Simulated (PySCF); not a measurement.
# CdSi (triplet) under other conditions

How does CdSi (triplet) answer to another spin, charge, distance or environment?

The runs use PySCF 2.14.0; each script names its method and basis.

8 further runs of the same task are left out: 2 for a known fault of the program, 6 that didn't finish.

## 1. The system as given

CdSi (triplet): 2 atoms, charge 0, spin multiplicity 3.

Bond lengths: Cd1–Si2 2.389 Å.

## 2. Base script

File input.py:

```python
from pyscf import gto, dft

mol = gto.M(
    atom='Cd 0 0 0; Si 0 0 2.389',
    basis='lanl2dz',
    ecp={'Cd': 'lanl2dz', 'Si': 'lanl2dz'},
    charge=0,
    spin=2,
    verbose=4,
)
mf = dft.UKS(mol, xc='pw6b95')
mf.kernel()
mf.dip_moment()
print('orbital energies (hartree):', [e[max(0, n-3):n+3].round(4) for e, n in zip(mf.mo_energy, mol.nelec)])
```

On the command line:

```console
> OMP_NUM_THREADS=1 python input.py
```

Its log is not repeated here.

Base result: E(SCF) = -51.902774 Eh, 11 cycles, ⟨S²⟩ = 2.030, μ = 2.86 D.

The bond length is a typed value, not an optimised one. The triplet is typed in the script; nothing here shows that it is the ground state.

## 3. Bond 2.102 Å

Edit 1 changes bond length: 2.389 Å → 2.102 Å.

Edit input.py of step 2 so:

```diff
@@ -3,3 +3,3 @@
 mol = gto.M(
-    atom='Cd 0 0 0; Si 0 0 2.389',
+    atom='Cd 0 0 0; Si 0 0 2.102',
     basis='lanl2dz',
```

On the command line:

```console
> OMP_NUM_THREADS=1 python input.py
```

Output:

```text
PySCF version 2.14.0

[INPUT] verbose = 4
[INPUT] num. atoms = 2
[INPUT] num. electrons = 16
[INPUT] charge = 0
[INPUT] spin (= nelec alpha-beta = 2S) = 2
[INPUT] symmetry False subgroup None
[INPUT] Mole.unit = angstrom
[INPUT] Symbol           X                Y                Z      unit          X                Y                Z       unit  Magmom
[INPUT]  1 Cd     0.000000000000   0.000000000000   0.000000000000 AA    0.000000000000   0.000000000000   0.000000000000 Bohr   0.0
[INPUT]  2 Si     0.000000000000   0.000000000000   2.102000000000 AA    0.000000000000   0.000000000000   3.972204313836 Bohr   0.0

nuclear repulsion = 12.0839705633492
number of shells = 10
number of NR pGTOs = 44
number of NR cGTOs = 26
basis = lanl2dz
ecp = {'Cd': 'lanl2dz', 'Si': 'lanl2dz'}

******** <class 'pyscf.dft.uks.UKS'> ********
method = UKS
initial guess = minao
damping factor = 0
level_shift factor = 0
DIIS = <class 'pyscf.scf.diis.CDIIS'>
diis_start_cycle = 1
diis_space = 8
diis_damp = 0
SCF conv_tol = 1e-09
SCF conv_tol_grad = None
SCF max_cycles = 50
direct_scf = True
direct_scf_tol = 1e-13
number electrons alpha = 9  beta = 7
XC library pyscf.dft.libxc version 7.0.0
    S. Lehtola, C. Steigemann, M. J.T. Oliveira, and M. A.L. Marques.,  SoftwareX 7, 1–5 (2018)
XC functionals = pw6b95
    Y. Zhao and D. G. Truhlar.,  J. Phys. Chem. A 109, 5656 (2005)
radial grids:
    Treutler-Ahlrichs [JCP 102, 346 (1995); DOI:10.1063/1.469408] (M4) radial grids

becke partition: Becke, JCP 88, 2547 (1988); DOI:10.1063/1.454033
pruning grids: <function nwchem_prune>
grids dens level: 3
symmetrized grids: False
atomic radii adjust function: <function treutler_atomic_radii_adjust>
small_rho_cutoff = 0
Set gradient conv threshold to 3.16228e-05
tot grids = 41576
init E= -48.8680523301977
[... the frontier-level lines of each cycle are left out ...]

cycle= 1 E= -51.3351291652438  delta_E= -2.47  |g|= 1.04  |ddm|= 2.71
cycle= 2 E= -51.7019807529155  delta_E= -0.367  |g|= 0.502  |ddm|= 1.48
cycle= 3 E= -51.8572372324391  delta_E= -0.155  |g|= 0.0237  |ddm|= 0.588
cycle= 4 E= -51.8565513782316  delta_E= 0.000686  |g|= 0.034  |ddm|= 0.0986
cycle= 5 E= -51.8582672249648  delta_E= -0.00172  |g|= 0.00318  |ddm|= 0.0625
cycle= 6 E= -51.8583434884673  delta_E= -7.63e-05  |g|= 0.00175  |ddm|= 0.0187
cycle= 7 E= -51.8583825947412  delta_E= -3.91e-05  |g|= 0.000875  |ddm|= 0.0176
cycle= 8 E= -51.8583930626523  delta_E= -1.05e-05  |g|= 0.000208  |ddm|= 0.0129
cycle= 9 E= -51.8583934739095  delta_E= -4.11e-07  |g|= 1.83e-05  |ddm|= 0.0027
cycle= 10 E= -51.858393476216  delta_E= -2.31e-09  |g|= 2.26e-06  |ddm|= 0.000211
cycle= 11 E= -51.8583934762247  delta_E= -8.63e-12  |g|= 3.95e-07  |ddm|= 8.8e-06
Extra cycle  E= -51.8583934762246  delta_E= 5.68e-14  |g|= 3.4e-07  |ddm|= 1.02e-06
converged SCF energy = -51.8583934762246  <S^2> = 2.0230688  2S+1 = 3.01534
Dipole moment(X, Y, Z, Debye): -0.00000,  0.00000, -2.75187
orbital energies (hartree): [array([-0.2569, -0.2086, -0.2086, -0.0899, -0.0093, -0.0093]), array([-0.6838, -0.4192, -0.2323, -0.0953, -0.0953, -0.0784])]
```

Wall time 2.6 s (1 thread of Arm Neoverse V1, shared host).

This run: E(SCF) = -51.858393 Eh (+1.2077 eV from the base), 11 cycles, ⟨S²⟩ = 2.023, μ = 2.75 D.

## 4. Lengths in bohr

Edit 2 changes length unit: angstrom → bohr; bond length: 2.389 Å → 2.389 bohr.

Edit input.py of step 2 so:

```diff
@@ -8,2 +8,3 @@
     spin=2,
+    unit='bohr',
     verbose=4,
```

On the command line:

```console
> OMP_NUM_THREADS=1 python input.py
```

Output:

```text
PySCF version 2.14.0

[INPUT] verbose = 4
[INPUT] num. atoms = 2
[INPUT] num. electrons = 16
[INPUT] charge = 0
[INPUT] spin (= nelec alpha-beta = 2S) = 2
[INPUT] symmetry False subgroup None
[INPUT] Mole.unit = bohr
[INPUT] Symbol           X                Y                Z      unit          X                Y                Z       unit  Magmom
[INPUT]  1 Cd     0.000000000000   0.000000000000   0.000000000000 AA    0.000000000000   0.000000000000   0.000000000000 Bohr   0.0
[INPUT]  2 Si     0.000000000000   0.000000000000   1.264204356888 AA    0.000000000000   0.000000000000   2.389000000000 Bohr   0.0

nuclear repulsion = 20.0920887400586
number of shells = 10
number of NR pGTOs = 44
number of NR cGTOs = 26
basis = lanl2dz
ecp = {'Cd': 'lanl2dz', 'Si': 'lanl2dz'}

******** <class 'pyscf.dft.uks.UKS'> ********
method = UKS
initial guess = minao
damping factor = 0
level_shift factor = 0
DIIS = <class 'pyscf.scf.diis.CDIIS'>
diis_start_cycle = 1
diis_space = 8
diis_damp = 0
SCF conv_tol = 1e-09
SCF conv_tol_grad = None
SCF max_cycles = 50
direct_scf = True
direct_scf_tol = 1e-13
number electrons alpha = 9  beta = 7
XC library pyscf.dft.libxc version 7.0.0
    S. Lehtola, C. Steigemann, M. J.T. Oliveira, and M. A.L. Marques.,  SoftwareX 7, 1–5 (2018)
XC functionals = pw6b95
    Y. Zhao and D. G. Truhlar.,  J. Phys. Chem. A 109, 5656 (2005)
radial grids:
    Treutler-Ahlrichs [JCP 102, 346 (1995); DOI:10.1063/1.469408] (M4) radial grids

becke partition: Becke, JCP 88, 2547 (1988); DOI:10.1063/1.454033
pruning grids: <function nwchem_prune>
grids dens level: 3
symmetrized grids: False
atomic radii adjust function: <function treutler_atomic_radii_adjust>
small_rho_cutoff = 0
Set gradient conv threshold to 3.16228e-05
tot grids = 41576
init E= -46.8670784877606
[... the frontier-level lines of each cycle are left out ...]

cycle= 1 E= -49.7820323905749  delta_E= -2.91  |g|= 1.22  |ddm|= 3.34
cycle= 2 E= -50.2855766175553  delta_E= -0.504  |g|= 0.617  |ddm|=  2.5
cycle= 3 E= -50.532335701837  delta_E= -0.247  |g|= 0.084  |ddm|= 0.831
cycle= 4 E= -50.5362722583767  delta_E= -0.00394  |g|= 0.0533  |ddm|= 0.438
cycle= 5 E= -50.5394696881706  delta_E= -0.0032  |g|= 0.00265  |ddm|= 0.177
cycle= 6 E= -50.5394842720714  delta_E= -1.46e-05  |g|= 0.000504  |ddm|= 0.0107
cycle= 7 E= -50.5394859681693  delta_E= -1.7e-06  |g|= 0.00016  |ddm|= 0.00597
cycle= 8 E= -50.5394861414431  delta_E= -1.73e-07  |g|= 2.79e-05  |ddm|= 0.00238
cycle= 9 E= -50.5394861461084  delta_E= -4.67e-09  |g|= 5.41e-06  |ddm|= 0.000397
cycle= 10 E= -50.5394861461664  delta_E= -5.81e-11  |g|= 7.53e-07  |ddm|= 4.13e-05
Extra cycle  E= -50.5394861461666  delta_E= -1.85e-13  |g|= 8.03e-07  |ddm|= 5.1e-06
converged SCF energy = -50.5394861461666  <S^2> = 2.0030512  2S+1 = 3.0020334
Dipole moment(X, Y, Z, Debye): -0.00000,  0.00000, -0.74778
orbital energies (hartree): [array([-0.2414, -0.2414, -0.2334, -0.014 ,  0.0225,  0.0225]), array([-0.8164, -0.4642, -0.2116, -0.1266, -0.1266, -0.0049])]
```

Wall time 2.5 s (1 thread of Arm Neoverse V1, shared host).

The length unit (bohr) was meant as a poor choice, so the numbers below may not describe CdSi (triplet) as the base run means it. Result: E(SCF) = -50.539486 Eh, 10 cycles, ⟨S²⟩ = 2.003, μ = 0.75 D.

## 5. Bond 1.911 Å

Edit 3 changes bond length: 2.389 Å → 1.911 Å.

Edit input.py of step 2 so:

```diff
@@ -3,3 +3,3 @@
 mol = gto.M(
-    atom='Cd 0 0 0; Si 0 0 2.389',
+    atom='Cd 0 0 0; Si 0 0 1.911',
     basis='lanl2dz',
```

On the command line:

```console
> OMP_NUM_THREADS=1 python input.py
```

Output:

```text
PySCF version 2.14.0

[INPUT] verbose = 4
[INPUT] num. atoms = 2
[INPUT] num. electrons = 16
[INPUT] charge = 0
[INPUT] spin (= nelec alpha-beta = 2S) = 2
[INPUT] symmetry False subgroup None
[INPUT] Mole.unit = angstrom
[INPUT] Symbol           X                Y                Z      unit          X                Y                Z       unit  Magmom
[INPUT]  1 Cd     0.000000000000   0.000000000000   0.000000000000 AA    0.000000000000   0.000000000000   0.000000000000 Bohr   0.0
[INPUT]  2 Si     0.000000000000   0.000000000000   1.911000000000 AA    0.000000000000   0.000000000000   3.611266624044 Bohr   0.0

nuclear repulsion = 13.291735282135
number of shells = 10
number of NR pGTOs = 44
number of NR cGTOs = 26
basis = lanl2dz
ecp = {'Cd': 'lanl2dz', 'Si': 'lanl2dz'}

******** <class 'pyscf.dft.uks.UKS'> ********
method = UKS
initial guess = minao
damping factor = 0
level_shift factor = 0
DIIS = <class 'pyscf.scf.diis.CDIIS'>
diis_start_cycle = 1
diis_space = 8
diis_damp = 0
SCF conv_tol = 1e-09
SCF conv_tol_grad = None
SCF max_cycles = 50
direct_scf = True
direct_scf_tol = 1e-13
number electrons alpha = 9  beta = 7
XC library pyscf.dft.libxc version 7.0.0
    S. Lehtola, C. Steigemann, M. J.T. Oliveira, and M. A.L. Marques.,  SoftwareX 7, 1–5 (2018)
XC functionals = pw6b95
    Y. Zhao and D. G. Truhlar.,  J. Phys. Chem. A 109, 5656 (2005)
radial grids:
    Treutler-Ahlrichs [JCP 102, 346 (1995); DOI:10.1063/1.469408] (M4) radial grids

becke partition: Becke, JCP 88, 2547 (1988); DOI:10.1063/1.454033
pruning grids: <function nwchem_prune>
grids dens level: 3
symmetrized grids: False
atomic radii adjust function: <function treutler_atomic_radii_adjust>
small_rho_cutoff = 0
Set gradient conv threshold to 3.16228e-05
tot grids = 41576
init E= -48.8257554611074
[... the frontier-level lines of each cycle are left out ...]

cycle= 1 E= -51.1911266176347  delta_E= -2.37  |g|=  1.1  |ddm|= 2.74
cycle= 2 E= -51.6023787344128  delta_E= -0.411  |g|= 0.538  |ddm|= 1.53
cycle= 3 E= -51.7829651117006  delta_E= -0.181  |g|= 0.0235  |ddm|= 0.615
cycle= 4 E= -51.78237159966  delta_E= 0.000594  |g|= 0.0334  |ddm|= 0.0967
cycle= 5 E= -51.7839228808018  delta_E= -0.00155  |g|= 0.00312  |ddm|= 0.0594
cycle= 6 E= -51.7839881672983  delta_E= -6.53e-05  |g|= 0.00148  |ddm|= 0.0175
cycle= 7 E= -51.7840172017519  delta_E= -2.9e-05  |g|= 0.000525  |ddm|= 0.0169
cycle= 8 E= -51.7840208007045  delta_E= -3.6e-06  |g|= 0.00011  |ddm|= 0.00725
cycle= 9 E= -51.7840208937653  delta_E= -9.31e-08  |g|= 1.57e-05  |ddm|= 0.00115
cycle= 10 E= -51.784020894748  delta_E= -9.83e-10  |g|= 2.01e-06  |ddm|= 0.000121
Extra cycle  E= -51.784020894745  delta_E= 3.01e-12  |g|= 2.64e-06  |ddm|= 8.6e-06
converged SCF energy = -51.784020894745  <S^2> = 2.0161127  2S+1 = 3.0107227
Dipole moment(X, Y, Z, Debye):  0.00000,  0.00000, -2.55706
orbital energies (hartree): [array([-0.2518, -0.2168, -0.2168, -0.0785, -0.0029, -0.0029]), array([-0.6955, -0.4275, -0.2269, -0.1029, -0.1029, -0.0678])]
```

It took 2.5 s on 1 thread of Arm Neoverse V1, shared host.

Result: E(SCF) = -51.784021 Eh (+3.2314 eV from the base), 10 cycles, ⟨S²⟩ = 2.016, μ = 2.56 D.

## 6. Charge +1 (quartet)

Edit 4 changes charge: 0 → 1; spin (2S): 2 → 3.

Edit input.py of step 2 so:

```diff
@@ -6,4 +6,4 @@
     ecp={'Cd': 'lanl2dz', 'Si': 'lanl2dz'},
-    charge=0,
-    spin=2,
+    charge=1,
+    spin=3,
     verbose=4,
```

On the command line:

```console
> OMP_NUM_THREADS=1 python input.py
```

Output:

```text
PySCF version 2.14.0

[INPUT] verbose = 4
[INPUT] num. atoms = 2
[INPUT] num. electrons = 15
[INPUT] charge = 1
[INPUT] spin (= nelec alpha-beta = 2S) = 3
[INPUT] symmetry False subgroup None
[INPUT] Mole.unit = angstrom
[INPUT] Symbol           X                Y                Z      unit          X                Y                Z       unit  Magmom
[INPUT]  1 Cd     0.000000000000   0.000000000000   0.000000000000 AA    0.000000000000   0.000000000000   0.000000000000 Bohr   0.0
[INPUT]  2 Si     0.000000000000   0.000000000000   2.389000000000 AA    0.000000000000   0.000000000000   4.514555711586 Bohr   0.0

nuclear repulsion = 10.6322754810214
number of shells = 10
number of NR pGTOs = 44
number of NR cGTOs = 26
basis = lanl2dz
ecp = {'Cd': 'lanl2dz', 'Si': 'lanl2dz'}

******** <class 'pyscf.dft.uks.UKS'> ********
method = UKS
initial guess = minao
damping factor = 0
level_shift factor = 0
DIIS = <class 'pyscf.scf.diis.CDIIS'>
diis_start_cycle = 1
diis_space = 8
diis_damp = 0
SCF conv_tol = 1e-09
SCF conv_tol_grad = None
SCF max_cycles = 50
direct_scf = True
direct_scf_tol = 1e-13
number electrons alpha = 9  beta = 6
XC library pyscf.dft.libxc version 7.0.0
    S. Lehtola, C. Steigemann, M. J.T. Oliveira, and M. A.L. Marques.,  SoftwareX 7, 1–5 (2018)
XC functionals = pw6b95
    Y. Zhao and D. G. Truhlar.,  J. Phys. Chem. A 109, 5656 (2005)
radial grids:
    Treutler-Ahlrichs [JCP 102, 346 (1995); DOI:10.1063/1.469408] (M4) radial grids

becke partition: Becke, JCP 88, 2547 (1988); DOI:10.1063/1.454033
pruning grids: <function nwchem_prune>
grids dens level: 3
symmetrized grids: False
atomic radii adjust function: <function treutler_atomic_radii_adjust>
small_rho_cutoff = 0
Set gradient conv threshold to 3.16228e-05
tot grids = 41576
init E= -48.8511241276518
[... the frontier-level lines of each cycle are left out ...]

cycle= 1 E= -51.0325357605225  delta_E= -2.18  |g|= 1.05  |ddm|= 2.69
cycle= 2 E= -51.4602553735661  delta_E= -0.428  |g|= 0.468  |ddm|= 1.48
cycle= 3 E= -51.5880560113984  delta_E= -0.128  |g|= 0.0373  |ddm|= 0.524
cycle= 4 E= -51.5893412360149  delta_E= -0.00129  |g|= 0.028  |ddm|= 0.126
cycle= 5 E= -51.5906332798856  delta_E= -0.00129  |g|= 0.00337  |ddm|= 0.0585
cycle= 6 E= -51.5906955187242  delta_E= -6.22e-05  |g|= 0.000719  |ddm|= 0.0182
cycle= 7 E= -51.5906977818333  delta_E= -2.26e-06  |g|= 0.000177  |ddm|= 0.00328
cycle= 8 E= -51.5906978520753  delta_E= -7.02e-08  |g|= 2.17e-05  |ddm|= 0.000768
cycle= 9 E= -51.5906978532842  delta_E= -1.21e-09  |g|= 4.03e-06  |ddm|= 6.12e-05
cycle= 10 E= -51.59069785335  delta_E= -6.59e-11  |g|= 5.61e-07  |ddm|= 1.98e-05
Extra cycle  E= -51.5906978533509  delta_E= -8.88e-13  |g|= 3.2e-07  |ddm|= 1.84e-06
converged SCF energy = -51.5906978533509  <S^2> = 3.7547164  2S+1 = 4.0023575

WARN: System has nonzero charge 1; the dipole moment is origin-dependent.
Location of origin: [0. 0. 0.]

Dipole moment(X, Y, Z, Debye): -0.00000, -0.00000,  1.12723
orbital energies (hartree): [array([-0.4958, -0.4147, -0.4147, -0.3229, -0.2145, -0.2145]), array([-0.9365, -0.9365, -0.6106, -0.385 , -0.2792, -0.2792])]
```

Wall time 2.5 s (1 thread of Arm Neoverse V1, shared host).

This run: E(SCF) = -51.590698 Eh (+8.4920 eV from the base), 10 cycles, ⟨S²⟩ = 3.755.

The dipole of an ion depends on the origin.

## 7. All runs together

```csv
run,E(SCF) (hartree),from base (eV),cycles,"gap, α spin (eV)",SCF dipole (D)
base,-51.902774,0,11,2.67,2.86
bond 2.102 Å,-51.858393,+1.2077,11,3.23,2.75
lengths in bohr (poor choice),-50.539486,not comparable,10,5.97,0.75
bond 1.911 Å,-51.784021,+3.2314,10,3.76,2.56
charge +1 (quartet),-51.590698,+8.4920,10,2.50,n/a
```

**Reading.** The largest comparable shift of the SCF energy, +3.231 eV, comes with the run “bond 1.911 Å”. At the SCF level, going to the quartet with one electron fewer costs 8.49 eV at fixed geometry, which need not be the lowest ionisation. Rows marked «poor choice» come from settings spoiled on purpose.
